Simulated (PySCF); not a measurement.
# TPSSh/cc-pVDZ run of B2SiH5Br (SMILES BB[SiH2]Br)

What is the vertical ionisation energy of B2SiH5Br at TPSSh/cc-pVDZ? Input form: a Python script.

The calculation is run with PySCF 2.14.0.

## 1. The molecule

B2SiH5Br has 9 atoms, charge 0, and is taken as a singlet. As SMILES, `BB[SiH2]Br`. The coordinates come from a GFN2-xTB relaxation. This is one conformer, not always the lowest.

Bond lengths: B1–B2 1.595 Å, B2–Si3 1.960 Å, Si3–Br4 2.251 Å, B1–H5 1.176 Å, B1–H6 1.174 Å, B2–H7 1.174 Å, Si3–H8 1.468 Å, Si3–H9 1.467 Å. Some angles: B1–B2–Si3 117.9°, B2–Si3–Br4 107.1°, B1–B2–H7 127.1°, Si3–B2–H7 115.0°, B2–B1–H5 122.1°, B2–B1–H6 123.7°, B2–Si3–H8 117.7°, B2–Si3–H9 120.6°, Br4–Si3–H8 102.1°, Br4–Si3–H9 100.8°.

## 2. The energy at TPSSh/cc-pVDZ

Input file start.xyz:

```xyz
9

B     -0.312820     1.523660    -0.872530
B      0.327060     0.064470    -0.798740
Si     0.262580    -0.880600     0.917150
Br    -1.150610    -2.614050     0.664300
H      0.305380     2.490320    -0.615520
H     -1.446390     1.727010    -1.101190
H      0.834270    -0.530850    -1.674530
H      1.487310    -1.546500     1.376890
H     -0.306790    -0.233460     2.104180
```

Input file input.py:

```python
from pyscf import gto, dft

mol = gto.M(
    atom='start.xyz',
    max_memory=1860,
    verbose=3,
    basis='cc-pvdz',
)

mf = dft.RKS(mol, xc='tpssh')
mf.grids.level = 5
mf.conv_tol = 1e-10
mf.kernel()
if not mf.converged:
    mf = mf.newton().run(mf.mo_coeff, mf.mo_occ)

e_final = mf.e_tot
print('Final energy', e_final)
```

Launch:

```console
OMP_NUM_THREADS=1 python input.py
```

Output:

```text
converged SCF energy = -2916.25150220863
Final energy -2916.251502208628
```

Run time: 53 s. Hardware: 1 thread of Arm Neoverse V1, shared host; peak memory 0.52 GiB.

## 3. The doublet cation, same level

Input file run.py:

```python
from pyscf import gto, dft

mol = gto.Mole()
mol.atom = '''
B   -0.312820   1.523660  -0.872530
B    0.327060   0.064470  -0.798740
Si   0.262580  -0.880600   0.917150
Br  -1.150610  -2.614050   0.664300
H    0.305380   2.490320  -0.615520
H   -1.446390   1.727010  -1.101190
H    0.834270  -0.530850  -1.674530
H    1.487310  -1.546500   1.376890
H   -0.306790  -0.233460   2.104180
'''
mol.spin = 1
mol.max_memory = 1860
mol.verbose = 4
mol.basis = 'cc-pvdz'
mol.charge = 1
mol.build()

ks = dft.UKS(mol)
ks.xc = 'tpssh'
ks.grids.level = 5
ks.conv_tol = 1e-10
ks.kernel()
if not ks.converged:
    ks = ks.newton().run(ks.mo_coeff, ks.mo_occ)

etot = ks.e_tot
print('Final energy', etot)
```

Launch:

```console
OMP_NUM_THREADS=1 python run.py
```

Output:

```text
PySCF version 2.14.0

[INPUT] num. atoms = 9
[INPUT] num. electrons = 63
[INPUT] charge = 1
[INPUT] spin (= nelec alpha-beta = 2S) = 1
[INPUT] symmetry False subgroup None
[INPUT] Mole.unit = angstrom
[INPUT] Symbol           X                Y                Z      unit          X                Y                Z       unit  Magmom
[INPUT]  1 B     -0.312820000000   1.523660000000  -0.872530000000 AA   -0.591144126286   2.879300106955  -1.648842735467 Bohr   0.0
[INPUT]  2 B      0.327060000000   0.064470000000  -0.798740000000 AA    0.618053826300   0.121830643251  -1.509399844735 Bohr   0.0
[INPUT]  3 Si     0.262580000000  -0.880600000000   0.917150000000 AA    0.496204285788  -1.664092825292   1.733162315145 Bohr   0.0
[INPUT]  4 Br    -1.150610000000  -2.614050000000   0.664300000000 AA   -2.174337776186  -4.939838575919   1.255345064549 Bohr   0.0
[INPUT]  5 H      0.305380000000   2.490320000000  -0.615520000000 AA    0.577084563920   4.706022762527  -1.163164224192 Bohr   0.0
[INPUT]  6 H     -1.446390000000   1.727010000000  -1.101190000000 AA   -2.733280969310   3.263575914385  -2.080947511110 Bohr   0.0
[INPUT]  7 H      0.834270000000  -0.530850000000  -1.674530000000 AA    1.576541813941  -1.003161113225  -3.164403087368 Bohr   0.0
[INPUT]  8 H      1.487310000000  -1.546500000000   1.376890000000 AA    2.810608562327  -2.922461451640   2.601945003652 Bohr   0.0
[INPUT]  9 H     -0.306790000000  -0.233460000000   2.104180000000 AA   -0.579749077755  -0.441175461041   3.976323916787 Bohr   0.0

nuclear repulsion = 259.104093197892
number of shells = 36
number of NR pGTOs = 205
number of NR cGTOs = 98
basis = cc-pvdz
ecp = {}

******** <class 'pyscf.dft.uks.UKS'> ********
method = UKS
initial guess = minao
damping factor = 0
level_shift factor = 0
DIIS = <class 'pyscf.scf.diis.CDIIS'>
diis_start_cycle = 1
diis_space = 8
diis_damp = 0
SCF conv_tol = 1e-10
SCF conv_tol_grad = None
SCF max_cycles = 50
direct_scf = True
direct_scf_tol = 1e-13
number electrons alpha = 32  beta = 31
XC library pyscf.dft.libxc version 7.0.0
    S. Lehtola, C. Steigemann, M. J.T. Oliveira, and M. A.L. Marques.,  SoftwareX 7, 1–5 (2018)
XC functionals = tpssh
radial grids:
    Treutler-Ahlrichs [JCP 102, 346 (1995); DOI:10.1063/1.469408] (M4) radial grids

becke partition: Becke, JCP 88, 2547 (1988); DOI:10.1063/1.454033
pruning grids: <function nwchem_prune>
grids dens level: 5
symmetrized grids: False
atomic radii adjust function: <function treutler_atomic_radii_adjust>
small_rho_cutoff = 0
Set gradient conv threshold to 1e-05
tot grids = 292304
init E= -2915.2585417611
[... the frontier-level lines of each cycle are left out ...]

cycle= 1 E= -2915.86263474628  delta_E= -0.604  |g|= 0.189  |ddm|= 1.83
cycle= 2 E= -2915.81291214431  delta_E= 0.0497  |g|= 0.284  |ddm|= 0.628
cycle= 3 E= -2915.8740689873  delta_E= -0.0612  |g|= 0.133  |ddm|= 0.518
cycle= 4 E= -2915.89050560067  delta_E= -0.0164  |g|= 0.0526  |ddm|= 0.244
cycle= 5 E= -2915.89276581102  delta_E= -0.00226  |g|= 0.00899  |ddm|= 0.0649
cycle= 6 E= -2915.89284150028  delta_E= -7.57e-05  |g|= 0.00388  |ddm|= 0.015
cycle= 7 E= -2915.89285579084  delta_E= -1.43e-05  |g|= 0.00133  |ddm|= 0.0052
cycle= 8 E= -2915.89285802352  delta_E= -2.23e-06  |g|= 0.000461  |ddm|= 0.00283
cycle= 9 E= -2915.89285831344  delta_E= -2.9e-07  |g|= 0.00022  |ddm|= 0.00121
cycle= 10 E= -2915.89285840775  delta_E= -9.43e-08  |g|= 0.000108  |ddm|= 0.000817
cycle= 11 E= -2915.89285844619  delta_E= -3.84e-08  |g|= 4.52e-05  |ddm|= 0.000577
cycle= 12 E= -2915.89285846932  delta_E= -2.31e-08  |g|= 2.77e-05  |ddm|= 0.000652
cycle= 13 E= -2915.89285847653  delta_E= -7.21e-09  |g|= 2.24e-05  |ddm|= 0.000364
cycle= 14 E= -2915.89285848033  delta_E= -3.8e-09  |g|= 6.29e-06  |ddm|= 0.000415
cycle= 15 E= -2915.89285848042  delta_E= -9.46e-11  |g|= 5.21e-06  |ddm|= 6.14e-05
Extra cycle  E= -2915.89285848028  delta_E= 1.42e-10  |g|= 1.37e-05  |ddm|= 2.33e-05
converged SCF energy = -2915.89285848028  <S^2> = 0.75621124  2S+1 = 2.0062016
Final energy -2915.89285848028
```

It took 2.4 min on 1 thread of Arm Neoverse V1, shared host; peak memory 0.56 GiB.

## 4. Results

Level: TPSSh/cc-pVDZ.

```
                                          quantity           value
                    singlet B2SiH5Br: total energy  -2916.25150 Eh
                   singlet B2SiH5Br: dipole moment          2.02 D
                     singlet B2SiH5Br: HOMO energy        -7.27 eV
                     singlet B2SiH5Br: LUMO energy        -3.06 eV
                   singlet B2SiH5Br: HOMO–LUMO gap         4.21 eV
                      doublet cation: total energy  -2915.89286 Eh
doublet cation: HOMO energy (highest over α and β)       -13.21 eV
 doublet cation: LUMO energy (lowest over α and β)       -12.20 eV
                              doublet cation: ⟨S²⟩           0.756
vertical ionisation energy (to the doublet cation)        9.759 eV
```

In words: Removing an electron at fixed nuclei costs 9.76 eV (942 kJ/mol). The negative HOMO energy of the first species, 7.27 eV, lies 2.49 eV below that difference. Mulliken charges (singlet B2SiH5Br) run from -0.23 on Br4 to +0.30 on Si3; they depend strongly on the basis.
